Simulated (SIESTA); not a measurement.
Crystal: CdPbS2.

```xyz
4
Lattice="2.0393 1.1774 6.6226 -2.0393 1.1774 6.6226 0.0000 -2.3548 6.6226" Properties=species:S:1:pos:R:3 pbc="T T T"
Pb    0.0000    0.0000    9.9339
Cd    0.0000    0.0000    0.0000
S     0.0000    0.0000    5.1402
S     0.0000    0.0000   14.7275
```

The cell comes from a database or a generator and needn't be the stable form of this composition.

Base run:

| Property | Result |
| --- | --- |
| Program | SIESTA 5.4.2 |
| Functional | PBEsol |
| Potentials or basis | PseudoDojo 0.4 standard (PBEsol files) |
| Basis | DZP (energy shift 0.003 Ry; two zetas on semicore shells) |
| Grid cutoff | 800 Ry |
| Energy shift | 0.003 Ry |
| k mesh | 8 × 8 × 8 |
| Occupations | fermi-dirac, width 0.05 eV |
| Spin | no spin polarisation |

Its results: band gap on the k mesh 0.89 eV, indirect (least direct gap 1.09 eV); pressure -3.1 GPa; largest force 0.126 eV/Å.

Task: The run is repeated on the same cell with these changes: functional from PBEsol to LDA; potentials or basis from PseudoDojo 0.4 standard (PBEsol files) to PseudoDojo 0.4 standard (LDA files). What comes out?

Result: Band gap on the k mesh 0.81 eV, indirect (least direct gap 1.04 eV); pressure -5.1 GPa; largest force 0.160 eV/Å.

Caveats: spin-orbit coupling is left out, which as a rule narrows the gap of such compounds by several tenths of an eV; the basis of atomic orbitals isn't converged, which shifts pressures, moduli and gaps.

A k mesh can miss the band edges.

Not every run made on this cell is shown here.

Wall times with 4 atoms in the input: LDA band structure, 3.2 min; PBEsol band structure, 3.7 min. They ran on one thread of Intel Xeon 6975P-C (Granite Rapids). Launch command: `siesta CdPbS2.fdf > CdPbS2.out 2>&1`. The times give a sense of scale, and aren't a controlled comparison. The hosts were shared with other jobs.
